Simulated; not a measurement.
# AlGaN2: Al on a N site, part 2 of 3

What does an Al on a N site cost in AlGaN2, and how do its neighbours move? It is set in a cell of 36 host atoms, in the charges 0, -1, -2.

DFT PBE, scalar-relativistic, plane waves, PAW. Earlier steps stand in the parts before.

**5. Charge state -1**

The start comes from the relaxed geometry of the nearest charge.

Contents of input.yaml:

```yaml
crystal:
  lattice:
    - [4.7583312058, 2.7472238025, -5.1427755772]
    - [-1.0e-10, -5.4944476051, -5.1427755772]
    - [-4.7583312058, 2.7472238026, -5.1427755772]
  atoms:
    - { symbol: Al, position: [-0.0027564571, -0.01045213, -0.0027564571] }
    - { symbol: Al, position: [-0.0214887954, 0.6984563642, 0.3651230308], spin: 0.2 }
    - { symbol: Al, position: [0.3341462937, -0.0011029209, 0.6655637457] }
    - { symbol: Al, position: [0.6655637457, -0.0011029209, 0.3341462937] }
    - { symbol: Al, position: [0.3651230308, 0.6984563642, -0.0214887954], spin: 0.2 }
    - { symbol: Al, position: [-0.0027564571, 0.3305768763, 0.6562145367] }
    - { symbol: Al, position: [0.3651230308, 0.3118445379, 0.3651230308], spin: 0.2 }
    - { symbol: Al, position: [0.6655637457, 0.667479627, 0.6655637457] }
    - { symbol: Al, position: [0.6562145367, 0.3305768763, -0.0027564571] }
    - { symbol: Ga, position: [0.0312801571, 0.3646134905, 0.0312801571], spin: 0.2 }
    - { symbol: Ga, position: [0.0590036699, 0.064549804, 0.3846476904] }
    - { symbol: Ga, position: [0.3846476904, 0.3923370032, 0.7312164706] }
    - { symbol: Ga, position: [0.7312164706, 0.3923370032, 0.3846476904] }
    - { symbol: Ga, position: [0.3846476904, 0.064549804, 0.0590036699] }
    - { symbol: Ga, position: [0.0590036699, 0.7179810238, 0.7312164706] }
    - { symbol: Ga, position: [0.3850421472, 0.7183754806, 0.3850421472] }
    - { symbol: Ga, position: [0.7219425312, 0.0552758645, 0.7219425312] }
    - { symbol: Ga, position: [0.7312164706, 0.7179810238, 0.0590036699] }
    - { symbol: Al, position: [0.1763430421, 0.5096763754, 0.1763430421], spin: 0.2 }
    - { symbol: "N", position: [0.1886623476, 0.180541222, 0.5216431648] }
    - { symbol: "N", position: [0.5216431648, 0.5219956809, 0.8472078887] }
    - { symbol: "N", position: [0.8472078887, 0.5219956809, 0.5216431648] }
    - { symbol: "N", position: [0.5216431648, 0.180541222, 0.1886623476] }
    - { symbol: "N", position: [0.1886623476, 0.8549764981, 0.8472078887] }
    - { symbol: "N", position: [0.5199610314, 0.8532943647, 0.5199610314] }
    - { symbol: "N", position: [0.8510013724, 0.1843347057, 0.8510013724] }
    - { symbol: "N", position: [0.8472078887, 0.8549764981, 0.1886623476] }
    - { symbol: "N", position: [0.1191100187, 0.1033581599, 0.1191100187] }
    - { symbol: "N", position: [0.124958114, 0.8046583736, 0.4713250403] }
    - { symbol: "N", position: [0.456017492, 0.1252653335, 0.7919320002] }
    - { symbol: "N", position: [0.7919320002, 0.1252653335, 0.456017492] }
    - { symbol: "N", position: [0.4713250403, 0.8046583736, 0.124958114] }
    - { symbol: "N", position: [0.1191100187, 0.452443352, 0.7700248266] }
    - { symbol: "N", position: [0.4713250403, 0.4582914473, 0.4713250403] }
    - { symbol: "N", position: [0.7919320002, 0.7893508254, 0.7919320002] }
    - { symbol: "N", position: [0.7700248266, 0.452443352, 0.1191100187] }
  host:
    lattice:
      - [3.1722208039, 0.0, 0.0]
      - [-1.5861104019, 2.7472238026, 0.0]
      - [0.0, 0.0, 5.1427755772]
    atoms:
      - { symbol: Al, position: [0.0, 0.0, 0.9992953879] }
      - { symbol: Ga, position: [0.6666666667, 0.3333333333, 0.4972710442] }
      - { symbol: "N", position: [0.6666666667, 0.3333333333, 0.1116634289] }
      - { symbol: "N", position: [0.0, 0.0, 0.628170149] }
total_charge: -1
basis:
  ecutwfc: 420
  xc_grid: 2
kpoints:
  mp_grid: { grid: [1, 1, 1], shift: [0.0, 0.0, 0.0] }
hamiltonian:
  xc: pbe
scf:
  occupations: { method: gaussian, width: 0.01 }
output:
  forces: true
  stress: false
  eigenvalues: true
  populations: true
  charged_corrections:
    defect_position: [0.18500108, 0.51833441, 0.18500108]
    epsilon: [[9.311, 0.0, 0.0], [0.0, 9.311, 0.0], [0.0, 0.0, 10.5141]]
magnetization:
  spin_polarized: true
relax:
  adjacent_minimum: "off"
  f_tol: 0.025
  max_steps: 45
```

Started as:

```bash
$ dft run input.yaml --threads 4 --pin off --max-ram 10240MiB --backend cpu --events-out ev --progress --plain --runs-dir out
```

Standard output (excerpt; [...] marks lines left out):

```text
Warning: RAYON_NUM_THREADS=4 ignored (pool sized by the plan → 4); use --threads N
[...]
Pseudopotentials: kind: paw
Pseudopotential: Al, paw, valence charge 3, recommended cutoff 420 eV (normal), Al.paw
Pseudopotential: Ga, paw, valence charge 13, recommended cutoff 420 eV (normal), Ga.paw
Pseudopotential: N, paw, valence charge 5, recommended cutoff 420 eV (normal), N.paw
Functional definition: PBE
[...]
Crystal: 36 atoms, lattice volume = 403.364 Å³
[...]
relax step   3: F+E_penalty+E_count = -45958.47900210 eV  Δ(F+E_penalty+E_count) = -6.038e-3 eV  max|allowed force component| = 4.176e-2 eV/Å  Δτ_max = 0.0242 Å  (7 SCF iters, accepted)
[...]
relax step   4: F+E_penalty+E_count = -45958.48044359 eV  Δ(F+E_penalty+E_count) = -1.441e-3 eV  max|allowed force component| = 4.440e-2 eV/Å  Δτ_max = 0.0217 Å  (7 SCF iters, accepted)
```

**6. More of the same log: Al on a N site (c), charge -1, atoms relaxed at the host's cell**

Output, continued:

```text
SCF iter   1: F=—  HF=-45958.480878 eV  |F-HF|=—  |Δ(HF+E_count)|=         —  Δρ=1.78e-4 (↑1.60e-4 ↓1.78e-4)  dr2=3.18e-4  dr2_m=6.86e-6  M=3.000 μB ∫|m|=3.135 μB  β_m=0.30  ethr=1.05e-6  ⟨swp⟩=2.5  Hψ=620  notcnv=0  defer=59
preconditioner: auto → Resta (q_TF=auto, 2.490 Å⁻¹)  ε∞=4.4  [insulator: Δε(μ)=0.250 eV  Ē_g=15.206 eV  σ=0.010 eV  W_gap=1.00  n_scr=94 (ndim 8)  ℏωp=28.2 eV  f_vac=0.000  D(μ)=0.00/eV (n_scr^D=0)  ε∞_Penn≈4.4]
spin=Collinear: Resta preconditioning applied to the charge; magnetization (m = ρ↑ − ρ↓) channel mixes plain (no charge-response kernel on spin).
SCF iter   2: F=—  HF=-45958.480840 eV  |F-HF|=—  |Δ(HF+E_count)|=   3.87e-5  Δρ=1.25e-4 (↑1.13e-4 ↓1.25e-4)  dr2=1.52e-4  dr2_m=3.52e-6  M=3.000 μB ∫|m|=3.135 μB  β_m=0.63  ethr=1.37e-7  ⟨swp⟩=1.0  Hψ=352  notcnv=0  defer=59
SCF iter   3: F=—  HF=-45958.480806 eV  |F-HF|=—  |Δ(HF+E_count)|=   3.32e-5  Δρ=1.93e-5 (↑1.93e-5 ↓1.89e-5)  dr2=4.49e-6  dr2_m=4.44e-8  M=3.000 μB ∫|m|=3.135 μB  β_m=0.62  ethr=6.54e-8  ⟨swp⟩=2.0  Hψ=474  notcnv=0  defer=59
SCF iter   4: F=—  HF=-45958.480806 eV  |F-HF|=—  |Δ(HF+E_count)|=   5.24e-7  Δρ=7.37e-6 (↑7.07e-6 ↓7.37e-6)  dr2=7.49e-7  dr2_m=8.73e-9  M=3.000 μB ∫|m|=3.135 μB  β_m=0.76  ethr=1.93e-9  ⟨swp⟩=2.0  Hψ=478  notcnv=0  defer=59
SCF iter   5: F=-45958.480806 eV  HF=-45958.480806 eV  |F-HF|=7.05e-8  |Δ(HF+E_count)|=   3.52e-8  Δρ=2.10e-6 (↑1.95e-6 ↓2.10e-6)  dr2=6.03e-8  dr2_m=4.12e-10  M=3.000 μB ∫|m|=3.135 μB  ethr=4.29e-11  ⟨swp⟩=8.0  Hψ=1370  notcnv=0
SCF 5 converged in 5 iterations: F = -45958.480806 eV  dr2 = 6.03e-8
relax step   5: F+E_penalty+E_count = -45958.48080587 eV  Δ(F+E_penalty+E_count) = -3.623e-4 eV  max|allowed force component| = 1.451e-2 eV/Å  Δτ_max = 0.0037 Å  (5 SCF iters, accepted)
SCF converged after 5 iterations
Magnetization: 3.0000 μB (118.0000 up, 115.0000 down)
Absolute magnetization: 3.1075 μB (∫|ρ↑−ρ↓|, with the PAW one-centre terms)
Spin contamination: 0.0088 ħ² per cell (⟨S²⟩ above its minimum at these occupations)
Per-site moments (μB) at R_I (Å): [(0.0023674014045535325, 0.760754254776738), (0.0367158639130344, 0.7653198659059948), (0.00443853560274516, 0.7758888028356214), (0.004438535602745144, 0.7758888028356216), (0.036715863913034344, 0.7653198659059944), (0.0023674014045536227, 0.7607542547767386), (0.03671586391303425, 0.7653198659059944), (0.004438535602745094, 0.7758888028356217), (0.002367401404553662, 0.7607542547767375), (-0.0006719869461288193, 0.8108554388329683), (0.006983448804578685, 0.7943653661199882), (0.0069834488045785684, 0.7943653661199894), (0.00698344880457868, 0.7943653661199894), (0.00698344880457858, 0.7943653661199889), (0.006983448804578662, 0.79436536611999), (0.026049903159983852, 0.8089708131914826), (0.002855670428803005, 0.8050881658444013), (0.006983448804578687, 0.7943653661199896), (0.263199242609653, 0.9311702798976401), (0.07250964205048835, 0.7758888028356214), (0.07250964205048821, 0.7758888028356217), (0.07250964205048813, 0.7758888028356217), (0.07250964205048832, 0.7758888028356218), (0.07250964205048821, 0.7758888028356219), (0.01903488247803029, 0.7821081072861358), (0.012014217543242046, 0.7970983744910077), (0.07250964205048832, 0.7758888028356216), (0.025400579202225913, 0.760754254776738), (0.038297785377324305, 0.7653198659059948), (0.032144978463905384, 0.7910754624317935), (0.032144978463905204, 0.791075462431793), (0.03829778537732433, 0.7653198659059944), (0.02540057920222594, 0.7607542547767386), (0.03829778537732425, 0.7653198659059944), (0.03214497846390512, 0.791075462431794), (0.025400579202225885, 0.7607542547767375)]
Free energy (F): -45958.480806 eV
Harris-Foulkes:  -45958.480806 eV  (|F-HF|=7.05e-8)
Internal energy: -45958.480806 eV  (E = F + TS)
E sigma→0 (E₀):  -45958.480806 eV
Fermi energy:    11.051221 eV
--- Per-component energies (eV) ---
  E_band       = 20.806635
  E_kinetic    = 3585.681521
  E_local      = -23314.114767  (includes V_loc(G=0)·N_el)
  E_nonlocal   = 4745.160908
  E_hartree    = 10644.394724
  E_xc         = -2069.203524
  E_vxc        = -2149.373790  (∫ρ·V_xc dr)
  E_paw        = -24784.186955  (= ΣΔE_a)
  E_vpaw       = -4135.336888  (= ΣTr[D̂ρ^β])
  E_aug_tail   = 0.000994  (compensation charges beyond the density's cutoff)
  E_ewald      = -14766.213707
  E_smearing   = -0.000000  (= −TS)
  E_closure    = -0.000000  (closes the sum)
  E_deformation_potential = -17.523369  (in the stress; not in F)
  Σ components = -45958.480806   (vs F -45958.480806, Δ=0.00e0)
--- Forces (eV/Å), atoms counted from 1 ---
  atom   1  Al     0.00000000     0.00271373    -0.00273927
  atom   2  Al     0.00324066     0.00187099     0.00146218
  atom   3  Al    -0.00216642    -0.00125079     0.00240464
  atom   4  Al     0.00216642    -0.00125079     0.00240464
  atom   5  Al    -0.00324066     0.00187099     0.00146218
  atom   6  Al     0.00235016    -0.00135687    -0.00273927
  atom   7  Al    -0.00000000    -0.00374199     0.00146218
  atom   8  Al     0.00000000     0.00250157     0.00240464
  atom   9  Al    -0.00235016    -0.00135687    -0.00273927
  atom  10  Ga    -0.00000000    -0.00000000    -0.00063750
  atom  11  Ga    -0.00185326    -0.00188842    -0.00031969
  atom  12  Ga    -0.00070879     0.00254918    -0.00031969
  atom  13  Ga     0.00070879     0.00254918    -0.00031969
  atom  14  Ga     0.00185326    -0.00188842    -0.00031969
  atom  15  Ga    -0.00256205    -0.00066076    -0.00031969
  atom  16  Ga     0.00000000     0.00000000     0.01132604
  atom  17  Ga     0.00000000     0.00000000     0.00265616
  atom  18  Ga     0.00256205    -0.00066076    -0.00031969
  atom  19  Al    -0.00000000    -0.00000000    -0.00124384
  atom  20  N     -0.00287969     0.01451211    -0.00066608
  atom  21  N      0.01400770    -0.00476218    -0.00066608
  atom  22  N     -0.01400770    -0.00476218    -0.00066608
  atom  23  N      0.00287969     0.01451211    -0.00066608
  atom  24  N      0.01112802    -0.00974994    -0.00066608
  atom  25  N     -0.00000000    -0.00000000    -0.00459282
  atom  26  N      0.00000000     0.00000000     0.00066906
  atom  27  N     -0.01112802    -0.00974994    -0.00066608
  atom  28  N      0.00000000     0.00086084     0.00615112
  atom  29  N      0.00000680     0.00000393    -0.00572640
  atom  30  N      0.00417542     0.00241068    -0.00226386
  atom  31  N     -0.00417542     0.00241068    -0.00226386
  atom  32  N     -0.00000680     0.00000393    -0.00572640
  atom  33  N      0.00074551    -0.00043042     0.00615112
  atom  34  N     -0.00000000    -0.00000786    -0.00572640
  atom  35  N     -0.00000000    -0.00482136    -0.00226386
  atom  36  N     -0.00074551    -0.00043042     0.00615112
  max |Σ_I F_I| component: 1.28e-4 eV/Å
--- Charged-cell corrections in eV (Makov–Payne, q = -1.000 e, ε = [9.311, 9.311, 10.514]) ---
  F (periodic)     = -45958.480806  (uncorrected; the corrections below are reported, never added to it)
  E_corr1          = +0.286155  (monopole, q²α_M/2ε̄L, of the cell on which ε is isotropic)
  F Makov-Payne    = -45958.194651  (F + E_corr1; no measured alignment; for a localised charge, not one spread in a band: unchecked)
  no potential alignment in this run, which stands beside a crystal: run the host's input off dft write-host-input, and read the two finished runs by dft place-levels (neither reads a slab, a wire or a sheet, whose cell leaves a vacuum)
--- Band table (eV) ---
  k-point 0 ↑: bands = ["-7.1908", "-6.3149", "-6.3149", "-6.2839", "-6.2561", "-6.2561", "-6.1996", "-6.0686", "-6.0686", "-5.9484", "-5.7741", "-5.7741", "-5.7150", "-5.7150", "-5.5751", "-5.5132", "-5.3030", "-4.8301", "-4.8301", "-4.7862", "-4.7862", "-4.7657", "-4.7428", "-4.7414", "-4.7414", "-4.7252", "-4.7200", "-4.7078", "-4.7078", "-4.6976", "-4.6976", "-4.6564", "-4.6564", "-4.6281", "-4.6281", "-4.6166", "-4.6166", "-4.5882", "-4.5732", "-4.5621", "-4.5621", "-4.5098", "-4.5098", "-4.4482", "-4.4106", "-4.4079", "-4.4079", "-4.4032", "-4.4032", "-4.2407", "-4.2407", "-4.0519", "-3.9779", "-3.8397", "-3.7626", "-3.7626", "-3.6964", "-3.6529", "-3.6529", "-3.5034", "-2.9204", "-2.9204", "1.7933", "2.0839", "2.6135", "2.6135", "2.9216", "3.0957", "3.1082", "3.1082", "3.1146", "3.2446", "3.2446", "3.3284", "3.5241", "3.7230", "3.7230", "3.8354", "3.8354", "4.4281", "4.4281", "5.1593", "5.2139", "5.2139", "5.3660", "5.3840", "5.3840", "5.4724", "5.8520", "5.8520", "5.8884", "5.8884", "6.1475", "6.3995", "6.4692", "6.4692", "6.5708", "6.6313", "6.7993", "6.7993", "7.1125", "7.1125", "7.1713", "7.1713", "7.2578", "7.3393", "7.3393", "7.3751", "7.4143", "7.4143", "7.4169", "8.0782", "8.3279", "8.3279", "10.1139", "10.3660", "10.3660", "10.9260", "12.0255", "12.0255", "12.5859", "13.0115", "13.0319", "13.0319", "13.3462", "13.3462", "13.9887", "13.9887", "14.0674", "14.4354", "14.4354", "14.5874", "14.9843", "15.4906", "15.4906", "15.6089", "15.6089", "15.9256", "16.3054", "16.4232", "16.4304", "16.4304", "16.4330", "17.1759", "17.1759", "17.2099", "17.3928", "17.3928", "17.5783", "17.6162", "17.6162", "17.8961", "17.9672"]
  k-point 0 ↓: bands = ["-7.1159", "-6.2636", "-6.2636", "-6.2446", "-6.2139", "-6.2139", "-6.1681", "-6.0395", "-6.0395", "-5.8992", "-5.6981", "-5.6981", "-5.6446", "-5.6446", "-5.5088", "-5.4938", "-5.2724", "-4.8224", "-4.8224", "-4.7814", "-4.7814", "-4.7594", "-4.7344", "-4.7342", "-4.7342", "-4.7172", "-4.7145", "-4.6990", "-4.6990", "-4.6868", "-4.6868", "-4.6471", "-4.6471", "-4.6198", "-4.6198", "-4.6105", "-4.6105", "-4.5817", "-4.5669", "-4.5456", "-4.5456", "-4.4984", "-4.4984", "-4.4383", "-4.3986", "-4.3800", "-4.3800", "-4.3767", "-4.3767", "-4.2376", "-4.2376", "-4.0206", "-3.9236", "-3.8043", "-3.7274", "-3.7274", "-3.6698", "-3.6210", "-3.6210", "-3.4714", "-2.8888", "-2.8888", "1.8837", "2.5545", "2.7048", "2.7048", "2.9861", "3.1582", "3.1606", "3.1649", "3.1649", "3.3230", "3.3230", "3.4023", "3.5708", "3.7902", "3.7902", "3.9422", "3.9422", "4.6239", "4.6239", "5.2220", "5.3145", "5.3145", "5.4427", "5.4427", "5.4675", "5.5288", "5.9414", "5.9414", "5.9817", "5.9817", "6.2019", "6.5329", "6.5542", "6.5542", "6.7831", "6.8800", "6.8800", "7.1355", "7.1622", "7.1622", "7.2198", "7.2198", "7.3085", "7.4022", "7.4022", "7.4545", "7.4772", "7.4921", "7.4921", "8.1299", "8.3875", "8.3875", "10.3750", "11.1764", "11.4275", "11.4275", "12.3976", "12.3976", "12.7660", "13.1665", "13.1665", "13.2090", "13.5492", "13.5492", "14.1514", "14.3311", "14.3311", "14.5597", "14.5597", "14.6982", "15.1471", "15.7028", "15.7028", "15.7229", "15.7229", "16.0407", "16.4089", "16.5054", "16.6503", "16.6532", "16.6532", "17.3732", "17.3732", "17.3867", "17.6284", "17.6284", "17.6583", "17.7309", "17.7309", "18.0329", "18.1579"]
--- Relaxed structure (5 steps of the walk, 5 accepted, 0 SCFs on fresh bases) ---
  F+E_penalty+E_count = -45958.48080587 eV   max|allowed force component| = 1.451e-2 eV/Å
  atoms:
    - { symbol: Al, position: [-0.0031752756664249282, -0.009028436421856282, -0.003175275666424929] }
    - { symbol: Al, position: [-0.026585674112842073, 0.7016547618237059, 0.3683214284903725] }
    - { symbol: Al, position: [0.335127653319991, -0.0019953876011097327, 0.6646712790655569] }
    - { symbol: Al, position: [0.6646712790655568, -0.001995387601109899, 0.33512765331999095] }
    - { symbol: Al, position: [0.3683214284903725, 0.7016547618237059, -0.02658567411284196] }
    - { symbol: Al, position: [-0.003175275666425059, 0.33015805766690826, 0.6576382302448105] }
    - { symbol: Al, position: [0.36832142849037247, 0.30674765922049124, 0.3683214284903725] }
    - { symbol: Al, position: [0.6646712790655568, 0.6684609866533245, 0.6646712790655569] }
    - { symbol: Al, position: [0.6576382302448104, 0.3301580576669083, -0.0031752756664248927] }
    - { symbol: Ga, position: [0.03424308566406907, 0.36757641899740245, 0.03424308566406911] }
    - { symbol: Ga, position: [0.05748961655880143, 0.06446923372870034, 0.3854189156617783] }
    - { symbol: Ga, position: [0.3854189156617782, 0.39082294989213473, 0.7311359003953671] }
    - { symbol: Ga, position: [0.731135900395367, 0.39082294989213484, 0.3854189156617783] }
    - { symbol: Ga, position: [0.3854189156617784, 0.06446923372870036, 0.0574896165588015] }
    - { symbol: Ga, position: [0.057489616558801526, 0.7187522489951117, 0.7311359003953672] }
    - { symbol: Ga, position: [0.38347532393173656, 0.71680865726507, 0.38347532393173667] }
    - { symbol: Ga, position: [0.721066739503552, 0.05440007283688553, 0.7210667395035522] }
    - { symbol: Ga, position: [0.7311359003953672, 0.7187522489951117, 0.05748961655880158] }
    - { symbol: Al, position: [0.18055723469605872, 0.5138905680293921, 0.18055723469605878] }
    - { symbol: N, position: [0.18760737499516916, 0.18031558824183946, 0.522424009773456] }
    - { symbol: N, position: [0.5224240097734559, 0.5209407083285025, 0.846982254908506] }
    - { symbol: N, position: [0.846982254908506, 0.5209407083285027, 0.522424009773456] }
    - { symbol: N, position: [0.522424009773456, 0.18031558824183946, 0.1876073749951692] }
    - { symbol: N, position: [0.18760737499516894, 0.8557573431067893, 0.8469822549085061] }
    - { symbol: N, position: [0.518364839546302, 0.8516981728796356, 0.5183648395463021] }
    - { symbol: N, position: [0.8506587968065554, 0.18399213013988885, 0.8506587968065555] }
    - { symbol: N, position: [0.8469822549085062, 0.8557573431067895, 0.18760737499516922] }
    - { symbol: N, position: [0.11894283607550675, 0.10524784686000847, 0.11894283607550675] }
    - { symbol: N, position: [0.12354941623836746, 0.8052467912397447, 0.4719134579064112] }
    - { symbol: N, position: [0.4557016236082253, 0.12414562879874835, 0.7908122954654151] }
    - { symbol: N, position: [0.7908122954654151, 0.12414562879874846, 0.45570162360822525] }
    - { symbol: N, position: [0.47191345790641126, 0.8052467912397447, 0.12354941623836763] }
    - { symbol: N, position: [0.11894283607550665, 0.45227616940884013, 0.7719145135266754] }
    - { symbol: N, position: [0.47191345790641115, 0.456882749571701, 0.4719134579064113] }
    - { symbol: N, position: [0.7908122954654151, 0.789034956941559, 0.7908122954654152] }
    - { symbol: N, position: [0.7719145135266752, 0.45227616940883997, 0.11894283607550665] }
--- Löwdin populations: 36 sites ---
  site symbol       q [e]    m [muB]
     0     Al      1.8781     0.0142
     1     Al      2.0917     0.2192
     2     Al      1.9297     0.0233
     3     Al      1.9297     0.0233
     4     Al      2.0917     0.2192
     5     Al      1.8781     0.0142
     6     Al      2.0917     0.2192
     7     Al      1.9297     0.0233
     8     Al      1.8781     0.0142
     9     Ga     12.5437    -0.0013
    10     Ga     12.2504     0.0282
    11     Ga     12.2504     0.0282
    12     Ga     12.2504     0.0282
    13     Ga     12.2504     0.0282
    14     Ga     12.2504     0.0282
    15     Ga     12.2727     0.0855
    16     Ga     12.2499     0.0101
    17     Ga     12.2504     0.0282
    18     Al      3.3220     0.9567
    19      N      5.9606     0.0872
    20      N      5.9606     0.0872
    21      N      5.9606     0.0872
    22      N      5.9606     0.0872
    23      N      5.9606     0.0872
    24      N      5.9841     0.0294
    25      N      5.9694     0.0172
    26      N      5.9606     0.0872
    27      N      5.8566     0.0315
    28      N      5.8612     0.0479
    29      N      5.8575     0.0455
    30      N      5.8575     0.0455
    31      N      5.8612     0.0479
    32      N      5.8566     0.0315
    33      N      5.8612     0.0479
    34      N      5.8575     0.0455
    35      N      5.8566     0.0315
  spilling = 0.004154 (of n_electrons = 233.000000)
```

Wall time 15 s (4 threads of Oxide Virtual Turin-like (Zen 5), shared host); peak memory 0.76 GiB.

Relaxation path:

| step | energy from step 1 (eV/cell) | largest force component (eV/Å) |
| --- | --- | --- |
| 1 | 0.0000 | 0.4798 |
| 2 | -0.0376 | 0.0838 |
| 3 | -0.0437 | 0.0418 |
| 4 | -0.0451 | 0.0444 |
| 5 | -0.0455 | 0.0145 |

Step 1 is the start.

Largest move: Al19, 0.07 Å.

Total moment 3.00 μB. The largest moments inside atomic spheres (μB): Al19 (0.26).

(Part 2 of 3 ends here.)
